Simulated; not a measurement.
Program: an electronic-structure code.

The input (input.yaml):

```yaml
accuracy: low
crystal:
  lattice:
    - [0.0, 6.9003, 4.7786]
    - [4.9293, 0.0, 4.7786]
    - [4.9293, 6.9003, 0.0]
  atoms:
    - { symbol: Mg, position: [0.57956562, 0.39260585, 0.66842602] }
    - { symbol: Mg, position: [0.91193952, 0.11999625, 0.83760246] }
    - { symbol: Mg, position: [0.38133341, 0.08936882, 0.36992861] }
    - { symbol: Si, position: [0.75749159, 0.23938476, 0.243061] }
    - { symbol: Si, position: [-0.00256148, -0.00792206, 0.50869178] }
    - { symbol: Si, position: [0.25386934, 0.24806512, 0.7535774] }
    - { symbol: Si, position: [0.49966309, 0.01246785, -0.00315217] }
    - { symbol: O, position: [0.94569508, 0.14012181, 0.30389709] }
    - { symbol: O, position: [0.56184746, 0.34383189, 0.18610877] }
    - { symbol: O, position: [0.65262876, 0.93988592, 0.09447274] }
    - { symbol: O, position: [0.81273955, 0.57119527, 0.42351206] }
    - { symbol: O, position: [0.24639056, 0.47155892, 0.81157275] }
    - { symbol: O, position: [0.06667879, 0.22723028, 0.49129556] }
    - { symbol: O, position: [0.46427419, 0.74577884, 0.47011417] }
    - { symbol: O, position: [0.22820546, 0.57808345, 0.22934216] }
    - { symbol: O, position: [0.27435327, 0.02157509, 0.6829205] }
    - { symbol: O, position: [0.44905214, 0.27926083, -0.01211181] }
    - { symbol: O, position: [0.01296943, 0.7836511, 0.03461527] }
    - { symbol: O, position: [0.27346889, 0.94592529, 0.28058962] }
    - { symbol: Mg, position: [0.09912156, 0.890452, 0.15353927] }
    - { symbol: Mg, position: [0.39240504, 0.62062133, 0.35543154] }
    - { symbol: Mg, position: [0.90713061, 0.58821507, 0.85583723] }
    - { symbol: Mg, position: [0.6138543, 0.89019542, 0.62525549] }
    - { symbol: Si, position: [0.23688033, 0.73834192, 0.77888082] }
    - { symbol: Si, position: [0.50184831, 0.49808817, 0.00621458] }
    - { symbol: Si, position: [0.75671085, 0.73377013, 0.24098959] }
    - { symbol: Si, position: [0.0082049, 0.5120695, 0.470184] }
    - { symbol: O, position: [0.43884771, 0.66289932, 0.8150763] }
    - { symbol: O, position: [0.04912445, 0.83673555, 0.71059653] }
    - { symbol: O, position: [0.16997112, 0.43134453, 0.5945668] }
    - { symbol: O, position: [0.36250072, 0.056484, 0.88753922] }
    - { symbol: O, position: [0.70343377, 0.97744666, 0.316695] }
    - { symbol: O, position: [0.56575866, 0.72022411, 1.00107715] }
    - { symbol: O, position: [0.95829358, 0.21310449, 0.98613973] }
    - { symbol: O, position: [0.73210217, 0.0604011, 0.72552204] }
    - { symbol: O, position: [0.77180169, 0.53516425, 0.16131844] }
    - { symbol: O, position: [0.93082562, 0.76628846, 0.52176727] }
    - { symbol: O, position: [0.53190571, 0.28216846, 0.50810642] }
    - { symbol: O, position: [0.79205738, 0.45199784, 0.75973118] }
basis:
  ecutwfc: 30.0
kpoints:
  mp_grid: { grid: [2, 2, 2] }
hamiltonian:
  xc: pbe
  dispersion: d3bj
scf:
  occupations: { method: fermi_dirac, width: 0.05 }
  lower_state_search: "off"
  max_iter: 82
md:
  timestep: 1
  n_steps: 25
  ensemble: nvt_nose_hoover
  temperature: 650.0
  initial_velocities: maxwell_boltzmann
  seed: 376266
  nose_hoover: { tau: 200.0, chain_length: 1 }
```

Command:

```bash
$ dft run input.yaml --threads 2 --pin off --max-ram 5120MiB --backend cpu --events-out ev --progress --plain --runs-dir out
```

What does the program answer?

The program refused the input.

```
Error: inconsistent input (basis.ecutwfc, kpoints): the smallest per-k basis holds n_pw = 118 plane waves (k-point 5, counted from 0 among those solved) but the deck needs at least 124 band(s) per channel, and no run solves more bands than the smallest per-k basis has plane waves; raise basis.ecutwfc until the smallest per-k basis, which caps the automatic band count, holds at least 124 plane waves
```

The PBE-D3(BJ) dynamics run behind this (39 atoms in its input) lasted 0.05 s of wall time on 2 threads of Intel Xeon 6975P-C (Granite Rapids), with a peak memory of 0.085 GiB. The host was shared with other jobs. The program was a development build.
